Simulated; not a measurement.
# Ba2HN: response to strain

Ba2HN is deformed so: zz strain of -1 %. What stress and forces result, by LAPW, PAW and all-electron datasets made for the crystal?

Program: an electronic-structure code. Level of theory: DFT PBEsol, scalar-relativistic. These are calculated values, not measurements.

### Step 1. Starting point

It takes space group R-3m (No. 166, trigonal). Conventional cell: a = 4.026 Å, b = 4.026 Å, c = 20.493 Å, α = 90.00°, β = 90.00°, γ = 120.00°. Ba (site symmetry 3m) is surrounded by 3 N at 2.77 Å and 3 H at 3.01 Å. H (site symmetry -3m) has 6 Ba at 3.01 Å in its first shell of neighbours. N (site symmetry -3m) is surrounded by 6 Ba at 2.77 Å.

As a file:

```xyz
4
Lattice="2.0130 1.1622 6.8310 -2.0130 1.1622 6.8310 0.0000 -2.3244 6.8310" Properties=species:S:1:pos:R:3 pbc="T T T"
Ba    0.0000    0.0000    4.9191
Ba    0.0000    0.0000   15.5739
H     0.0000    0.0000    0.0000
N     0.0000    0.0000   10.2465
```

Atoms are numbered in the order of the input: Ba1, Ba2, H3, N4.

### Step 2. After the deformation

Space group R-3m before, R-3m after.

### Step 3. LAPW, all electrons

Contents of input.yaml:

```yaml
crystal:
  lattice:
    - [2.0130003733, 1.1622063074, 6.76269]
    - [-2.0130003733, 1.1622063074, 6.76269]
    - [0.0, -2.3244126148, 6.76269]
  atoms:
    - { symbol: Ba, position: [0.24004, 0.24004, 0.24004] }
    - { symbol: Ba, position: [0.75996, 0.75996, 0.75996] }
    - { symbol: H, position: [0.0, 0.0, 0.0] }
    - { symbol: "N", position: [0.5, 0.5, 0.5] }
kpoints:
  mp_grid: { grid: [9, 9, 9] }
  band_path:
    path:
      - [0.0, 0.0, 0.0]
      - [0.5, 0.5, 0.5]
      - [0.8136437631, 0.1863562369, 0.5]
      - [0.5, -0.1863562369, 0.1863562369]
      - [0.5, 0.0, 0.0]
      - [0.0, 0.0, 0.0]
      - [0.3431781185, -0.3431781185, 0.0]
      - [0.6568218815, 0.0, 0.3431781185]
      - [0.5, 0.0, 0.5]
    npoints: 5
scf:
  occupations: { method: fermi_dirac, width: 0.01 }
hamiltonian:
  xc: pbesol
  pseudopotentials: { kind: all_electron, lapw: { basis_error: 0.001 } }
output:
  forces: true
  stress: true
  eigenvalues: true
```

The run is started by

```bash
> dft run input.yaml --threads 1 --pin off --max-ram 4096MiB --backend cpu --events-out ev --progress --plain --runs-dir out
```

The program printed (excerpt; [...] marks lines left out):

```text
LAPW: plane waves up to 7.023 Å⁻¹, error target 1.0e-3 eV per atom; small_component_spin mean_spin; H in spheres of 1.476 Å, 1 of its electrons in bands, Dirac shells []; N in spheres of 1.284 Å, 5 of its electrons in bands, Dirac shells []; Ba in spheres of 1.476 Å, 28 of its electrons [...]
Pseudopotentials: kind: all_electron
Pseudopotential: Ba, LAPW, valence charge 28, Koelling and Harmon's equation, gaussian nucleus
Pseudopotential: H, LAPW, valence charge 1, Koelling and Harmon's equation, gaussian nucleus
Pseudopotential: N, LAPW, valence charge 5, Koelling and Harmon's equation, gaussian nucleus
Functional definition: PBEsol
[...]
Crystal: 4 atoms, lattice volume = 94.929 Å³
Basis set: ecut = 187.91491502870383 eV, 555 PW (Γ), FFT grids on a1−a3, a2−a3, a3, exchange–correlation at level 2
Bands: 38, of which v1, the nominal top of the filled ones, is band 31 counted from 1 (30 counted from 0)
Symmetry: 12 space group operations
Space group: R-3m (ITA 166), of the structure as read, at distance tolerance 4.6e-5 Å
k-points: 85 of 729
[...]
SCF iter   1: F=—  HF=-444078.214011 eV  |F-HF|=—  |Δ(HF+E_count)|=         —  Δρ=6.42e-2  dr2=1.13e1  ethr=1.83e-2  ⟨swp⟩=2.0  Hψ=21882  notcnv=0
[...]
the basis was enlarged: its passes take 709.2 KiB over the memory plan, 1 of 1 planned eigensolver slots
[...]
SCF iter  11: F=-444073.317142 eV  HF=-444073.317142 eV  |F-HF|=2.27e-9  |Δ(HF+E_count)|=   1.90e-8  Δρ=3.19e-6  dr2=1.85e-8  ethr=1.30e-10  ⟨swp⟩=3.0  Hψ=10703  notcnv=0
[...]
NSCF: frozen V_eff on 41 k-points
SCF converged after 11 iterations
Free energy (F): -444073.317142 eV
[...]
E sigma→0 (E₀):  -444073.317142 eV
Fermi energy:    10.710310 eV
[...]
--- Forces (eV/Å), atoms counted from 1 ---
  atom   1  Ba     0.00000000     0.00000000    -0.11632355
  atom   2  Ba     0.00000000    -0.00000000     0.11632355
  atom   3  H      0.00000000     0.00000000     0.00000000
  atom   4  N      0.00000000    -0.00000000    -0.00000000
[...]
--- Stress (GPa, compression-positive) ---
       -1.767668       0.000000       0.000000
        0.000000      -1.767668      -0.000000
        0.000000      -0.000000      -0.739469
  P = ⅓ Tr σ = -1.4249 GPa (-14.249 kbar)
--- Band table (eV; the first three rows and the last of 85) ---
[...]
```

It took 81 s on 1 thread of Arm Neoverse V1, shared host; peak memory 0.63 GiB.

This run gives: pressure -1.42 GPa; gap 0.97 eV, indirect from T–H2 to F; largest force 0.116 eV/Å.

### Step 4. PAW on the default files

Contents of input.yaml:

```yaml
crystal:
  lattice:
    - [2.0130003733, 1.1622063074, 6.76269]
    - [-2.0130003733, 1.1622063074, 6.76269]
    - [0.0, -2.3244126148, 6.76269]
  atoms:
    - { symbol: Ba, position: [0.24004, 0.24004, 0.24004] }
    - { symbol: Ba, position: [0.75996, 0.75996, 0.75996] }
    - { symbol: H, position: [0.0, 0.0, 0.0] }
    - { symbol: "N", position: [0.5, 0.5, 0.5] }
kpoints:
  mp_grid: { grid: [9, 9, 9] }
scf:
  occupations: { method: fermi_dirac, width: 0.01 }
hamiltonian:
  xc: pbesol
  pseudopotentials: { kind: paw }
output:
  forces: true
  stress: true
  eigenvalues: true
  efg: { contact_densities: true }
```

The run is started by

```bash
> dft run input.yaml --threads 1 --pin off --max-ram 4096MiB --backend cpu --events-out ev --progress --plain --runs-dir out
```

The program printed:

```text
basis.fft_grid_basis auto: the FFT boxes are laid along the combinations [[1, 0, -1], [0, 1, -1], [0, 0, 1]] of the cell's own vectors, 4.026, 4.026 and 7.151 Å long. The dense box has 27×27×48 points. Along the cell's own vectors, as sized, it would have 48×48×48, 3.16 times as many. Of the 12 symmetry operations that the crystal satisfies within crystal.symmetry.tolerance (time reversal apart; of a slab, those that keep its plane) the dense box along the cell's own vectors carries 12, and the one as laid loses 8 of those. basis.fft_grid_basis: typed keeps the cell's own vectors: state it where this run's energies or levels are differenced outside the engine with another run's, or held beside a run that keeps those vectors.
Ba: output.efg is read without spin–orbit coupling, which moves field gradients at and beside such atoms by some per cent and up to a factor of two; PAW files take it under magnetization.noncollinear and magnetization.spin_orbit
Engine: dft
Pseudopotentials: kind: paw
Pseudopotential: Ba, paw, valence charge 10, recommended cutoff 420 eV (normal)
Pseudopotential: H, paw, valence charge 1, recommended cutoff 420 eV (normal)
Pseudopotential: N, paw, valence charge 5, recommended cutoff 420 eV (normal)
[... 1 set-up line as earlier in the session ...]
  exchange = pbesol_x
  correlation = pbesol_c
Crystal: 4 atoms, lattice volume = 94.929 Å³
Basis set: ecut = 420 eV, 1853 PW (Γ), FFT grids on a1−a3, a2−a3, a3, exchange–correlation on 54×54×96 points (8 copies of the dense FFT grid, shifted against one another)
Bands: 17, of which v1, the nominal top of the filled ones, is band 13 counted from 1 (12 counted from 0)
[... 2 set-up lines as earlier in the session ...]
k-points: 85 of 729
Non-local potential: Ba, projectors of the file, l = 0: 3, l = 1: 2, l = 2: 2, l = 3: 2
Non-local potential: H, projectors of the file, l = 0: 2, l = 1: 1
Non-local potential: N, projectors of the file, l = 0: 2, l = 1: 2, l = 2: 1
PAW form: soft (Blöchl's): semilocal exchange-correlation on the pseudo side does not see the compensation charge
PAW frozen core: Ba, regenerated for the run's functional, and the local potential with it (the file was generated under x = pbe(κ = 0.804, μ = 0.2195149727645171), c = pbe(β = 0.06672455060314922))
PAW frozen core: N, regenerated for the run's functional, and the local potential with it (the file was generated under x = pbe(κ = 0.804, μ = 0.2195149727645171), c = pbe(β = 0.06672455060314922))
PAW one-centre angular grid: Ba, 194 points (default); XC on 64 Gauss nodes
PAW one-centre angular grid: H, 110 points (default); XC on 64 Gauss nodes
PAW one-centre angular grid: N, 110 points (default); XC on 64 Gauss nodes
Initial density: superposition of atomic densities (neutral atoms: chi_scale 0, normalization atom), corrected by the library's trained network
Initial wavefunctions: pseudopotential atomic-orbital guess
Functional: x = pbesol(κ = 0.804, μ = 0.12345679012345678), c = pbesol(β = 0.046)
SCF iter   1: F=—  HF=-12121.654232 eV  |F-HF|=—  |Δ(HF+E_count)|=         —  Δρ=9.14e-3  dr2=1.07e-1  ethr=1.77e-3  ⟨swp⟩=7.5  Hψ=9010  notcnv=0
preconditioner: auto → Resta (q_TF=auto, 2.199 Å⁻¹)  ε∞=3.8  [insulator: Δε(μ)=0.912 eV  Ē_g=10.769 eV  σ=0.010 eV  W_gap=1.00  n_scr=22 (ndim 8)  ℏωp=17.9 eV  f_vac=0.000  D(μ)=0.00/eV (n_scr^D=0)  ε∞_Penn≈3.8]
SCF iter   2: F=—  HF=-12121.643460 eV  |F-HF|=—  |Δ(HF+E_count)|=   1.08e-2  Δρ=6.01e-3  dr2=4.41e-2  ethr=4.12e-4  ⟨swp⟩=2.6  Hψ=2943  notcnv=0
SCF iter   3: F=—  HF=-12121.636525 eV  |F-HF|=—  |Δ(HF+E_count)|=   6.93e-3  Δρ=1.43e-3  dr2=1.86e-3  ethr=1.70e-4  ⟨swp⟩=2.3  Hψ=2152  notcnv=0
SCF iter   4: F=—  HF=-12121.636606 eV  |F-HF|=—  |Δ(HF+E_count)|=   8.09e-5  Δρ=2.61e-4  dr2=6.69e-5  ethr=7.14e-6  ⟨swp⟩=2.0  Hψ=2128  notcnv=0
SCF iter   5: F=—  HF=-12121.636643 eV  |F-HF|=—  |Δ(HF+E_count)|=   3.71e-5  Δρ=8.82e-5  dr2=7.55e-6  ethr=2.57e-7  ⟨swp⟩=3.0  Hψ=2379  notcnv=0
SCF iter   6: F=—  HF=-12121.636650 eV  |F-HF|=—  |Δ(HF+E_count)|=   6.60e-6  Δρ=1.38e-5  dr2=3.65e-7  ethr=2.90e-8  ⟨swp⟩=2.6  Hψ=2500  notcnv=0
SCF iter   7: F=-12121.636650 eV  HF=-12121.636650 eV  |F-HF|=9.93e-9  |Δ(HF+E_count)|=   2.25e-7  Δρ=3.30e-6  dr2=2.04e-8  ethr=3.85e-10  ⟨swp⟩=5.4  Hψ=6801  notcnv=0
SCF 1 converged in 7 iterations: F = -12121.636650 eV  dr2 = 2.04e-8
SCF converged after 7 iterations
Free energy (F): -12121.636650 eV
Harris-Foulkes:  -12121.636650 eV  (|F-HF|=9.93e-9)
Internal energy: -12121.636650 eV  (E = F + TS)
E sigma→0 (E₀):  -12121.636650 eV
Fermi energy:    8.255179 eV
--- Per-component energies (eV) ---
  E_band       = -79.857155
  E_kinetic    = 478.281322
  E_local      = -892.991305  (includes V_loc(G=0)·N_el)
  E_nonlocal   = 164.196404
  E_hartree    = 311.404842
  E_xc         = -402.622197
  E_vxc        = -359.482076  (∫ρ·V_xc dr)
  E_paw        = -10403.137026  (= ΣΔE_a)
  E_vpaw       = -92.671724  (= ΣTr[D̂ρ^β])
  E_aug_tail   = -0.000960  (compensation charges beyond the density's cutoff)
  E_ewald      = -1377.098695
  E_core_change = 0.330965  (= ΣΔE_core)
  E_smearing   = -0.000000  (= −TS)
  E_closure    = 0.000000  (closes the sum)
  Σ components = -12121.636650   (vs F -12121.636650, Δ=0.00e0)
--- Forces (eV/Å), atoms counted from 1 ---
  atom   1  Ba     0.00000000     0.00000000    -0.11771733
  atom   2  Ba     0.00000000    -0.00000000     0.11771733
  atom   3  H     -0.00000000     0.00000000     0.00000000
  atom   4  N      0.00000000     0.00000000     0.00000000
  max |Σ_I F_I| component: 1.39e-17 eV/Å
--- Stress (GPa, compression-positive) ---
       -1.775468       0.000000       0.000000
        0.000000      -1.775468      -0.000000
        0.000000      -0.000000      -0.747863
  P = ⅓ Tr σ = -1.4329 GPa (-14.329 kbar)
--- PAW observables at the nuclei: V_zz in 10²¹ V/m², potentials from the cell's mean, atoms counted from 1 ---
  atom   1  Ba V_zz =    +4.089592   η = 0.0000   by run symmetry: allowed
            electrostatic potential = -9623.632032 V   contact ρ = 2062655.340102 e/Å³
  atom   2  Ba V_zz =    +4.089592   η = 0.0000   by run symmetry: allowed
            electrostatic potential = -9623.632032 V   contact ρ = 2062655.340102 e/Å³
  atom   3  H  V_zz =    +0.027542   η = 0.0000   by run symmetry: allowed
            electrostatic potential = -45.011140 V   contact ρ = 2.496941 e/Å³
  atom   4  N  V_zz =    +0.281023   η = 0.0000   by run symmetry: allowed
            electrostatic potential = -517.350674 V   contact ρ = 1407.276959 e/Å³
--- Band table (eV; the first three rows and the last of 85) ---
  k-point 0: bands = ["-19.1485", "-18.9587", "-5.6882", "-3.9219", "-3.9219", "-3.8104", "-3.7838", "-3.7838", "-2.1840", "4.8462", "6.1613", "7.0065", "7.0065", "10.8484", "11.0728", "11.2472", "11.2472"]
  k-point 1: bands = ["-19.1303", "-18.9514", "-5.6463", "-4.0908", "-3.9735", "-3.9625", "-3.8101", "-3.8006", "-2.0716", "4.8231", "6.3657", "7.0679", "7.1751", "10.4290", "10.9796", "11.2226", "11.3725"]
  k-point 2: bands = ["-19.0823", "-18.9342", "-5.5699", "-4.4651", "-4.2662", "-4.0570", "-3.8581", "-3.8487", "-1.9531", "4.9334", "6.7634", "7.2014", "7.3162", "9.9002", "10.4337", "11.1123", "11.6905"]
  k-point 84: bands = ["-19.1064", "-18.9767", "-5.4859", "-4.2672", "-3.9997", "-3.9555", "-3.8932", "-3.8083", "-1.9603", "4.8722", "6.8312", "6.9900", "7.0843", "9.6977", "10.2248", "11.4655", "11.6382"]
```

Run time: 12 s. Hardware: 1 thread of Arm Neoverse V1, shared host; peak memory 0.46 GiB.

Result: pressure -1.43 GPa; gap on the k mesh 1.07 eV (an odd mesh misses the zone boundary); largest force 0.118 eV/Å; Vzz Ba1 4.09 (η = 0.00), H3 0.03 (η = 0.00), N4 0.28 (η = 0.00) (10²¹ V/m²).

[end of part 1 of 2]
